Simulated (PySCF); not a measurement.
**CaI (SMILES [Ca][I]): U-r2SCAN/def2-TZVPP (core potential)**

Aim: the vertical ionisation energy of CaI at U-r2SCAN/def2-TZVPP (core potential), from 2 runs. Input form: a Python script.

Program for the calculation: PySCF 2.14.0.

2 further runs of the same task are left out: 2 set aside as unsound or not needed.

**1. The molecule**

CaI has 2 atoms, charge 0, and is taken as a doublet. As SMILES, `[Ca][I]`. The coordinates come from a PBE0-D4/def2-TZVP relaxation.

Bond lengths: Ca1–I2 2.825 Å.

**2. A single-point energy at U-r2SCAN/def2-TZVPP (core potential)**

Contents of run.py:

```python
from pyscf import gto, dft

mol = gto.Mole()
mol.atom = 'Ca -0.000000 -0.000000 0.051180; I 0.000000 0.000000 2.876020'
mol.spin = 1
mol.charge = 0
mol.max_memory = 1860
mol.basis = 'def2-tzvpp'
mol.verbose = 4
mol.ecp = {'I': 'def2-svp'}
mol.build()

mf = dft.UKS(mol)
mf.xc = 'r2scan'
mf.grids.level = 5
mf.conv_tol = 1e-10
mf.kernel()
if not mf.converged:
    mf = mf.newton().run(mf.mo_coeff, mf.mo_occ)

energy = mf.e_tot
print(f'total energy: {energy:.8f} hartree')
```

On the command line:

```sh
$ OMP_NUM_THREADS=1 python run.py
```

The log of the run:

```text
PySCF version 2.14.0

[INPUT] num. atoms = 2
[INPUT] num. electrons = 45
[INPUT] charge = 0
[INPUT] spin (= nelec alpha-beta = 2S) = 1
[INPUT] symmetry False subgroup None
[INPUT] Mole.unit = angstrom
[INPUT] Symbol           X                Y                Z      unit          X                Y                Z       unit  Magmom
[INPUT]  1 Ca     0.000000000000   0.000000000000   0.051180000000 AA    0.000000000000   0.000000000000   0.096716183055 Bohr   0.0
[INPUT]  2 I      0.000000000000   0.000000000000   2.876020000000 AA    0.000000000000   0.000000000000   5.434890128772 Bohr   0.0

nuclear repulsion = 93.6649882683621
number of shells = 30
number of NR pGTOs = 168
number of NR cGTOs = 86
basis = def2-tzvpp
ecp = {'I': 'def2-svp'}

******** <class 'pyscf.dft.uks.UKS'> ********
method = UKS
initial guess = minao
damping factor = 0
level_shift factor = 0
DIIS = <class 'pyscf.scf.diis.CDIIS'>
diis_start_cycle = 1
diis_space = 8
diis_damp = 0
SCF conv_tol = 1e-10
SCF conv_tol_grad = None
SCF max_cycles = 50
direct_scf = True
direct_scf_tol = 1e-13
number electrons alpha = 23  beta = 22
XC library pyscf.dft.libxc version 7.0.0
    S. Lehtola, C. Steigemann, M. J.T. Oliveira, and M. A.L. Marques.,  SoftwareX 7, 1–5 (2018)
XC functionals = r2scan
    J. W. Furness, A. D. Kaplan, J. Ning, J. P. Perdew, and J. Sun.,  J. Phys. Chem. Lett. 11, 8208-8215 (2020)
    J. W. Furness, A. D. Kaplan, J. Ning, J. P. Perdew, and J. Sun.,  J. Phys. Chem. Lett. 11, 9248-9248 (2020)
    J. W. Furness, A. D. Kaplan, J. Ning, J. P. Perdew, and J. Sun.,  J. Phys. Chem. Lett. 11, 8208-8215 (2020)
    J. W. Furness, A. D. Kaplan, J. Ning, J. P. Perdew, and J. Sun.,  J. Phys. Chem. Lett. 11, 9248-9248 (2020)
radial grids:
    Treutler-Ahlrichs [JCP 102, 346 (1995); DOI:10.1063/1.469408] (M4) radial grids

becke partition: Becke, JCP 88, 2547 (1988); DOI:10.1063/1.454033
pruning grids: <function nwchem_prune>
grids dens level: 5
symmetrized grids: False
atomic radii adjust function: <function treutler_atomic_radii_adjust>
small_rho_cutoff = 0
Set gradient conv threshold to 1e-05
tot grids = 91560
init E= -933.238861849206

[... the frontier-level lines of each cycle are left out ...]



cycle= 1 E= -972.839845108891  delta_E= -39.6  |g|= 2.63  |ddm|= 13.6
cycle= 2 E= -958.587060706275  delta_E= 14.3  |g|= 4.53  |ddm|=  6.8
cycle= 3 E= -974.520190724935  delta_E= -15.9  |g|= 1.23  |ddm|= 5.77
cycle= 4 E= -975.206646644809  delta_E= -0.686  |g|= 0.645  |ddm|= 4.03
cycle= 5 E= -975.401816390292  delta_E= -0.195  |g|= 0.277  |ddm|= 0.809
cycle= 6 E= -975.428414697906  delta_E= -0.0266  |g|= 0.0597  |ddm|= 0.27
cycle= 7 E= -975.429986031324  delta_E= -0.00157  |g|= 0.00722  |ddm|= 0.119
cycle= 8 E= -975.430053094424  delta_E= -6.71e-05  |g|= 0.00367  |ddm|= 0.0342
cycle= 9 E= -975.43006399899  delta_E= -1.09e-05  |g|= 0.00136  |ddm|= 0.0115
cycle= 10 E= -975.430065984864  delta_E= -1.99e-06  |g|= 0.000285  |ddm|= 0.00492
cycle= 11 E= -975.430066094445  delta_E= -1.1e-07  |g|= 6.21e-05  |ddm|= 0.00116
cycle= 12 E= -975.43006610192  delta_E= -7.48e-09  |g|= 2.31e-05  |ddm|= 0.000269
cycle= 13 E= -975.430066103717  delta_E= -1.8e-09  |g|= 8.26e-06  |ddm|= 0.000164
cycle= 14 E= -975.430066103987  delta_E= -2.7e-10  |g|= 5.16e-06  |ddm|= 6.32e-05
cycle= 15 E= -975.430066104024  delta_E= -3.62e-11  |g|= 1.14e-06  |ddm|= 2.16e-05
Extra cycle  E= -975.430066104028  delta_E= -4.32e-12  |g|= 1.18e-06  |ddm|= 5.33e-06
converged SCF energy = -975.430066104028  <S^2> = 0.75050372  2S+1 = 2.0005037
total energy: -975.43006610 hartree
```

It took 64 s on 1 thread of Arm Neoverse V1, shared host; peak memory 0.45 GiB.

**3. The singlet cation**

Contents of calc.py:

```python
from pyscf import gto, dft

molecule = gto.Mole()
molecule.atom = '''
Ca     0.000000     0.000000     0.096716
I      0.000000     0.000000     5.434890
'''
molecule.max_memory = 1860
molecule.ecp = {'I': 'def2-svp'}
molecule.charge = 1
molecule.spin = 0
molecule.unit = 'bohr'
molecule.basis = 'def2-tzvpp'
molecule.verbose = 3
molecule.build()

ks = dft.RKS(molecule, xc='r2scan')
ks.conv_tol = 1e-10
ks.grids.level = 5
ks.kernel()
if not ks.converged:
    ks = ks.newton().run(ks.mo_coeff, ks.mo_occ)

e_tot = ks.e_tot
print('E = %.10f Eh' % e_tot)
```

On the command line:

```sh
$ OMP_NUM_THREADS=1 python calc.py
```

The log of the run:

```text
converged SCF energy = -975.212253666102
E = -975.2122536661 Eh
```

It took 19 s on 1 thread of Arm Neoverse V1, shared host; peak memory 0.43 GiB.

**4. Outcome**

At U-r2SCAN/def2-TZVPP (core potential):

```
                                          quantity          value
                         doublet CaI: total energy  -975.43007 Eh
                        doublet CaI: dipole moment         4.37 D
   doublet CaI: HOMO energy (highest over α and β)       -4.01 eV
    doublet CaI: LUMO energy (lowest over α and β)       -2.63 eV
                                 doublet CaI: ⟨S²⟩          0.751
                      singlet cation: total energy  -975.21225 Eh
                       singlet cation: HOMO energy      -10.40 eV
                       singlet cation: LUMO energy       -7.20 eV
                     singlet cation: HOMO–LUMO gap        3.19 eV
vertical ionisation energy (to the singlet cation)       5.927 eV
```

What this shows: Removing an electron at fixed nuclei costs 5.93 eV (137 kcal/mol). 
